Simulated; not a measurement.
# Co3W: convergence and cost, part 3 of 4

Aim, for Co3W: see how the level of the exchange-correlation grid moves the results.

DFT r2SCAN, scalar-relativistic, plane waves, PAW.

**5. Level of the exchange-correlation grid: 3**

The input, input.yaml:

```yaml
crystal:
  lattice:
    - [3.5668730067, 0.0, 0.0]
    - [0.0, 3.5668730067, 0.0]
    - [0.0, 0.0, 3.5668730067]
  atoms:
    - { symbol: Co, position: [0.5, 0.5, 0.0], spin: -0.53 }
    - { symbol: Co, position: [0.5, 0.0, 0.5], spin: -0.53 }
    - { symbol: Co, position: [0.0, 0.5, 0.5], spin: -0.53 }
    - { symbol: W, position: [0.0, 0.0, 0.0], spin: 0.2 }
basis:
  ecutwfc: 500
  xc_grid: 3
kpoints:
  mp_grid: { grid: [12, 12, 12] }
hamiltonian:
  xc: r2scan
scf:
  occupations: { method: gaussian, width: 0.1 }
output:
  forces: true
  stress: true
  eigenvalues: true
  populations: true
magnetization:
  spin_polarized: true
```

Run with:

```console
$ dft run input.yaml --threads 1 --pin off --max-ram 2560MiB --backend cpu --events-out ev --progress --plain --runs-dir out
```

What it wrote:

```text
Warning: RAYON_NUM_THREADS=1 ignored (pool sized by the plan → 1); use --threads N
Engine: dft, x86_64-unknown-linux-gnu
Pseudopotentials: kind: paw
Pseudopotential: Co, paw, valence charge 17, recommended cutoff 500 eV (meta_gga), Co.paw
Pseudopotential: W, paw, valence charge 14, recommended cutoff 500 eV (meta_gga), W.paw
Functional definition: r2SCAN
  parameter k0 = 0.174
  parameter k1 = 0.065
  parameter a1 = 4.9479
  exchange = r2scan_x(k0 = k0, k1 = k1, a1 = a1)
  correlation = r2scan_c
Crystal: 4 atoms, lattice volume = 45.380 Å³
Basis set: ecut = 500 eV, 1189 PW (Γ), exchange–correlation on 81×81×81 points (27 copies of the dense FFT grid, shifted against one another)
Bands: 41, of which v1, the nominal top of the filled ones, is band 33 counted from 1 (32 counted from 0)
Symmetry: 48 space group operations
Space group: Pm-3m (ITA 221), of the structure as read, at distance tolerance 3.6e-5 Å
Magnetic group: BNS 221.92 (UNI 1594), of the structure as read, at distance tolerance 3.6e-5 Å
k-points: 84 of 1728
Non-local potential: Co, projectors of the file, l = 0: 3, l = 1: 2, l = 2: 3, l = 3: 1
Non-local potential: W, projectors of the file, l = 0: 3, l = 1: 2, l = 2: 2, l = 3: 1
PAW form: soft (Blöchl's): semilocal exchange-correlation on the pseudo side does not see the compensation charge
PAW frozen core: Co, regenerated for the run's functional (the file was generated under x = pbe(κ = 0.804, μ = 0.2195149727645171), c = pbe(β = 0.06672455060314922))
PAW frozen core: W, regenerated for the run's functional (the file was generated under x = pbe(κ = 0.804, μ = 0.2195149727645171), c = pbe(β = 0.06672455060314922))
PAW one-centre angular grid: Co, 590 points (default); XC on 160 Gauss nodes
PAW one-centre angular grid: W, 590 points (default); XC on 160 Gauss nodes
Initial density: superposition of atomic densities (chi_scale 0.1, normalization cell)
Starting moments: Σ|m| = 1.79 μB on 4 of 4 sites
Initial wavefunctions: pseudopotential atomic-orbital guess
Functional: x = r2scan, c = r2scan; τ floored in thin density (d = 2e-4 eV/Å³)
SCF iter   1: F=—  HF=-25788.975854 eV  |F-HF|=—  |Δ(HF+E_count)|=         —  Δρ=5.92e-2 (↑5.92e-2 ↓5.47e-2)  dr2=3.37e0  dr2_τ=3.19e-2  dr2_m=1.83e-2  M=-1.054 μB ∫|m|=1.659 μB  β_m=1.00  ethr=3.10e-3  ⟨swp⟩=5.6  Hψ=22095  notcnv=0
Mixer restart at iter 1: flushing history
preconditioner: auto → Kerker (q_TF=auto, 2.897 Å⁻¹)  [metal: Δε(μ)=0.011 eV  Ē_g=6.497 eV  σ=0.100 eV  W_gap=0.06  n_scr=18 (ndim 8)  ℏωp=31.7 eV  f_vac=0.000  D(μ)=2.35/eV (n_scr^D=26)]
spin=Collinear: Kerker preconditioning applied to the charge; magnetization (m = ρ↑ − ρ↓) channel mixes plain (no charge-response kernel on spin).
SCF iter   2: F=—  HF=-25788.236348 eV  |F-HF|=—  |Δ(HF+E_count)|=   7.40e-1  Δρ=2.44e-2 (↑2.44e-2 ↓2.13e-2)  dr2=9.98e-1  dr2_τ=2.38e-2  dr2_m=6.84e-3  M=-1.023 μB ∫|m|=1.764 μB  β_m=1.00  ethr=3.10e-3  ⟨swp⟩=2.3  Hψ=11605  notcnv=0  defer=245  κ⁻¹=1.0e0(r=1)
SCF iter   3: F=—  HF=-25789.402691 eV  |F-HF|=—  |Δ(HF+E_count)|=    1.17e0  Δρ=2.04e-2 (↑2.04e-2 ↓2.00e-2)  dr2=9.58e-1  dr2_τ=2.84e-3  dr2_m=1.23e-3  M=-1.005 μB ∫|m|=1.803 μB  β_m=1.00  ethr=1.53e-3  ⟨swp⟩=2.2  Hψ=8171  notcnv=0  defer=248  κ⁻¹=1.7e-2(r=2)
SCF iter   4: F=—  HF=-25790.888406 eV  |F-HF|=—  |Δ(HF+E_count)|=    1.49e0  Δρ=1.46e-2 (↑1.43e-2 ↓1.46e-2)  dr2=6.25e-1  dr2_τ=1.26e-3  dr2_m=3.68e-4  M=-0.979 μB ∫|m|=1.835 μB  β_m=1.00  ethr=1.47e-3  ⟨swp⟩=2.9  Hψ=10646  notcnv=0  defer=247  κ⁻¹=1.0e-2(r=3)
SCF iter   5: F=—  HF=-25791.195648 eV  |F-HF|=—  |Δ(HF+E_count)|=   3.07e-1  Δρ=8.41e-3 (↑8.41e-3 ↓7.91e-3)  dr2=8.82e-2  dr2_τ=2.80e-3  dr2_m=7.75e-4  M=-0.967 μB ∫|m|=1.886 μB  β_m=1.00  ethr=9.61e-4  ⟨swp⟩=3.0  Hψ=13786  notcnv=0  defer=256  κ⁻¹=1.2e-3(r=4)
SCF iter   6: F=—  HF=-25791.349755 eV  |F-HF|=—  |Δ(HF+E_count)|=         —  Δρ=4.83e-3 (↑4.12e-3 ↓4.83e-3)  dr2=1.93e-2  dr2_τ=3.36e-4  dr2_m=3.38e-4  M=-1.005 μB ∫|m|=1.901 μB  β_m=1.00  ethr=1.36e-4  ⟨swp⟩=3.2  Hψ=13489  notcnv=0  defer=256
Mixer restart at iter 6: flushing history
SCF iter   7: F=—  HF=-25791.367905 eV  |F-HF|=—  |Δ(HF+E_count)|=   1.82e-2  Δρ=5.34e-3 (↑5.34e-3 ↓4.51e-3)  dr2=2.97e-2  dr2_τ=3.43e-4  dr2_m=1.07e-4  M=-1.012 μB ∫|m|=1.913 μB  β_m=1.00  ethr=2.97e-5  ⟨swp⟩=1.0  Hψ=6888  notcnv=0  defer=256  κ⁻¹=1.0e0(r=1)
SCF iter   8: F=—  HF=-25791.341743 eV  |F-HF|=—  |Δ(HF+E_count)|=   2.62e-2  Δρ=6.82e-3 (↑6.82e-3 ↓5.76e-3)  dr2=3.95e-2  dr2_τ=4.73e-4  dr2_m=2.05e-4  M=-1.003 μB ∫|m|=1.898 μB  β_m=1.00  ethr=2.97e-5  ⟨swp⟩=2.0  Hψ=7489  notcnv=0  defer=256  κ⁻¹=5.0e-1(r=2)
SCF iter   9: F=—  HF=-25791.384532 eV  |F-HF|=—  |Δ(HF+E_count)|=   4.28e-2  Δρ=2.19e-3 (↑2.19e-3 ↓1.83e-3)  dr2=7.63e-3  dr2_τ=2.04e-5  dr2_m=3.49e-5  M=-1.021 μB ∫|m|=1.932 μB  β_m=1.00  ethr=2.97e-5  ⟨swp⟩=2.0  Hψ=13517  notcnv=0  defer=256  κ⁻¹=4.3e-3(r=3)
SCF iter  10: F=—  HF=-25791.385157 eV  |F-HF|=—  |Δ(HF+E_count)|=   6.25e-4  Δρ=1.13e-3 (↑1.13e-3 ↓8.13e-4)  dr2=1.47e-3  dr2_τ=7.66e-6  dr2_m=1.76e-5  M=-1.023 μB ∫|m|=1.940 μB  β_m=1.00  ethr=1.17e-5  ⟨swp⟩=1.5  Hψ=8146  notcnv=0  defer=252  κ⁻¹=2.2e-3(r=4)
SCF iter  11: F=—  HF=-25791.385794 eV  |F-HF|=—  |Δ(HF+E_count)|=   6.37e-4  Δρ=1.97e-4 (↑1.97e-4 ↓1.23e-4)  dr2=2.30e-5  dr2_τ=3.13e-7  dr2_m=2.03e-6  M=-1.026 μB ∫|m|=1.950 μB  β_m=1.00  ethr=2.27e-6  ⟨swp⟩=2.1  Hψ=9448  notcnv=0  defer=250  κ⁻¹=3.7e-4(r=5)
SCF iter  12: F=—  HF=-25791.385818 eV  |F-HF|=—  |Δ(HF+E_count)|=   2.43e-5  Δρ=8.61e-5 (↑8.36e-5 ↓8.61e-5)  dr2=1.05e-5  dr2_τ=5.21e-8  dr2_m=8.09e-8  M=-1.027 μB ∫|m|=1.952 μB  β_m=1.00  ethr=3.53e-8  ⟨swp⟩=2.0  Hψ=12458  notcnv=0  defer=250  κ⁻¹=5.0e-5(r=6)
SCF iter  13: F=—  HF=-25791.385828 eV  |F-HF|=—  |Δ(HF+E_count)|=   1.02e-5  Δρ=4.02e-5 (↑2.31e-5 ↓4.02e-5)  dr2=1.00e-6  dr2_τ=6.81e-8  dr2_m=8.28e-8  M=-1.027 μB ∫|m|=1.954 μB  β_m=1.00  ethr=1.61e-8  ⟨swp⟩=2.0  Hψ=12357  notcnv=0  defer=250  κ⁻¹=9.5e-6(r=7)
SCF iter  14: F=—  HF=-25791.385830 eV  |F-HF|=—  |Δ(HF+E_count)|=   1.60e-6  Δρ=2.37e-5 (↑2.37e-5 ↓2.13e-5)  dr2=6.48e-7  dr2_τ=8.41e-9  dr2_m=3.80e-9  M=-1.028 μB ∫|m|=1.954 μB  β_m=1.00  ethr=1.54e-9  ⟨swp⟩=2.0  Hψ=12361  notcnv=0  defer=250  κ⁻¹=3.0e-6(r=8)
SCF iter  15: F=—  HF=-25791.385830 eV  |F-HF|=—  |Δ(HF+E_count)|=   2.69e-7  Δρ=1.57e-5 (↑1.57e-5 ↓1.16e-5)  dr2=1.95e-7  dr2_τ=3.15e-9  dr2_m=8.82e-9  M=-1.028 μB ∫|m|=1.954 μB  β_m=1.00  ethr=9.97e-10  ⟨swp⟩=2.0  Hψ=9299  notcnv=0  defer=250  κ⁻¹=1.2e-6(r=8)
SCF iter  16: F=—  HF=-25791.385830 eV  |F-HF|=—  |Δ(HF+E_count)|=   2.95e-8  Δρ=4.98e-6 (↑4.80e-6 ↓4.98e-6)  dr2=1.72e-8  dr2_τ=5.82e-10  dr2_m=4.67e-10  M=-1.027 μB ∫|m|=1.955 μB  β_m=1.00  ethr=2.99e-10  ⟨swp⟩=2.0  Hψ=12367  notcnv=0  defer=250  κ⁻¹=1.5e-7(r=8)
SCF iter  17: F=—  HF=-25791.385830 eV  |F-HF|=—  |Δ(HF+E_count)|=   4.35e-8  Δρ=3.37e-6 (↑3.37e-6 ↓3.35e-6)  dr2=8.57e-9  dr2_τ=3.80e-10  dr2_m=3.83e-10  M=-1.027 μB ∫|m|=1.955 μB  β_m=1.00  ethr=2.65e-11  ⟨swp⟩=2.0  Hψ=9669  notcnv=0  defer=250  κ⁻¹=1.8e-7(r=8)
SCF iter  18: F=-25791.385830 eV  HF=-25791.385830 eV  |F-HF|=2.16e-8  |Δ(HF+E_count)|=   5.49e-8  Δρ=5.28e-6 (↑5.28e-6 ↓2.71e-6)  dr2=2.79e-8  dr2_τ=2.34e-10  dr2_m=1.01e-9  M=-1.028 μB ∫|m|=1.955 μB  ethr=1.32e-11  ⟨swp⟩=8.2  Hψ=26296  notcnv=0
SCF 1 converged in 18 iterations: F = -25791.385830 eV  dr2 = 2.79e-8
this state was not tested for a lower state beside it, because the mixer in use, unlike msr1, does not test its closes by its own steps (another_mixer; see scf.mixing.algorithm and scf.lower_state_search)
SCF converged after 18 iterations
Magnetization: -1.0275 μB (31.9862 up, 33.0138 down)
Absolute magnetization: 1.9557 μB (∫|ρ↑−ρ↓|, with the PAW one-centre terms)
Spin contamination: 0.1046 ħ² per cell (⟨S²⟩ above its minimum at these occupations)
Per-site moments (μB) at R_I (Å): [(-0.4821070456979976, 1.0403910374008882), (-0.4821070456979976, 1.0403910374008882), (-0.48210704569799717, 1.0403910374008882), (0.17927146992134926, 1.0403910374008882)]
Free energy (F): -25791.385830 eV
Harris-Foulkes:  -25791.385830 eV  (|F-HF|=2.16e-8)
Internal energy: -25791.379427 eV  (E = F + TS)
E sigma→0 (E₀):  -25791.382628 eV
Entropy (-TS):   -0.006403 eV (-1.601 meV/atom)
Fermi energy:    21.512100 eV
--- Per-component energies (eV) ---
  E_band       = -777.857969
  E_kinetic    = 1824.364292
  E_local      = -9156.159147  (includes V_loc(G=0)·N_el)
  E_nonlocal   = 1366.853473
  E_hartree    = 3870.639659
  E_xc         = -725.399912
  E_vxc        = -955.165195  (∫ρ·V_xc dr)
  E_paw        = -13164.249047  (= ΣΔE_a)
  E_vpaw       = -1657.122268  (= ΣTr[D̂ρ^β])
  E_aug_tail   = 0.000064  (compensation charges beyond the density's cutoff)
  E_vtau       = 58.078117  (kinetic-family band-sum trace: ∫τ·v_τ [+ j·A + Jᵃ·Aᵃ] dr)
  E_ewald      = -9805.955241
  E_core_change = -1.473567  (= ΣΔE_core)
  E_smearing   = -0.006403  (= −TS)
  E_closure    = 0.000000  (closes the sum)
  Σ components = -25791.385830   (vs F -25791.385830, Δ=0.00e0)
--- Forces (eV/Å), atoms counted from 1 ---
  atom   1  Co     0.00000000     0.00000000     0.00000000
  atom   2  Co     0.00000000    -0.00000000    -0.00000000
  atom   3  Co     0.00000000    -0.00000000    -0.00000000
  atom   4  W     -0.00000000     0.00000000     0.00000000
  max |Σ_I F_I| component: 2.31e-28 eV/Å
--- Stress (GPa, compression-positive) ---
       -0.550024      -0.000000       0.000000
        0.000000      -0.550024       0.000000
        0.000000       0.000000      -0.550024
  P = ⅓ Tr σ = -0.5500 GPa (-5.500 kbar)
--- Band table (eV; the first three rows and the last of 168) ---
  k-point 0 ↑: bands = ["-76.7806", "-76.7331", "-76.7331", "-55.0802", "-38.7312", "-38.7312", "-38.7312", "-38.6595", "-38.6595", "-38.6595", "-38.3950", "-38.3950", "-38.3950", "-18.6754", "-18.6754", "-18.6754", "11.1579", "15.1096", "15.1096", "16.6677", "16.6677", "16.6677", "16.6971", "19.7950", "19.7950", "19.7950", "20.8756", "20.8756", "21.6950", "22.4421", "22.4421", "22.4421", "23.4558", "23.4558", "23.9339", "23.9339", "23.9339", "24.7727", "24.7727", "24.7727", "32.2427"]
  k-point 1 ↑: bands = ["-76.7799", "-76.7338", "-76.7331", "-55.0802", "-38.7296", "-38.7296", "-38.7290", "-38.6601", "-38.6601", "-38.6597", "-38.3973", "-38.3960", "-38.3960", "-18.6814", "-18.6758", "-18.6758", "11.2675", "15.1726", "15.1798", "16.7079", "16.7185", "16.7185", "16.7318", "19.7438", "19.8273", "19.8273", "20.8342", "20.8829", "21.6523", "22.1480", "22.1480", "22.4422", "23.0431", "23.3944", "23.5931", "23.5931", "23.9707", "24.7585", "25.3603", "25.3603", "32.4532"]
  k-point 2 ↑: bands = ["-76.7778", "-76.7359", "-76.7331", "-55.0801", "-38.7248", "-38.7248", "-38.7228", "-38.6619", "-38.6619", "-38.6603", "-38.4037", "-38.3988", "-38.3988", "-18.6977", "-18.6767", "-18.6767", "11.5886", "15.3535", "15.3639", "16.8253", "16.8339", "16.8701", "16.8701", "19.5959", "19.9224", "19.9224", "20.7131", "20.8998", "21.4738", "21.4738", "21.5227", "22.1924", "22.4426", "23.1498", "23.1498", "23.2314", "23.8546", "24.7209", "26.3657", "26.3657", "32.8124"]
  k-point 83 ↓: bands = ["-77.5661", "-77.5661", "-77.5661", "-54.9571", "-39.5494", "-39.4944", "-39.4944", "-39.4944", "-39.3179", "-39.3179", "-39.3179", "-39.3019", "-39.3019", "-18.5692", "-18.5692", "-18.5692", "15.2916", "15.2916", "15.2916", "16.1907", "18.8526", "18.8526", "18.8526", "19.1121", "19.1121", "19.1949", "19.1949", "19.1949", "20.7412", "21.0091", "21.0091", "21.0091", "21.4534", "21.4534", "21.4534", "22.7113", "22.7113", "22.7113", "24.1851", "24.1851", "29.1502"]
--- Löwdin populations: 4 sites ---
  site symbol       q [e]    m [muB]
     0     Co     16.7620    -0.4819
     1     Co     16.7620    -0.4819
     2     Co     16.7620    -0.4819
     3      W     13.9252     0.3025
  spilling = 0.012136 (of n_electrons = 65.000000)
```

Run time: 36 s. Hardware: 1 thread of Intel Xeon 6975P-C (Granite Rapids), shared host; peak memory 0.7 GiB.

Result: -6447.8457 eV/atom at zero smearing, pressure -0.55 GPa and no gap on the mesh. Site moments in spheres: Co -0.48 (×3), W +0.18 μB; cell moment -1.03 μB. The log warns that the state wasn't tested for a lower one.

[end of part 3 of 4]
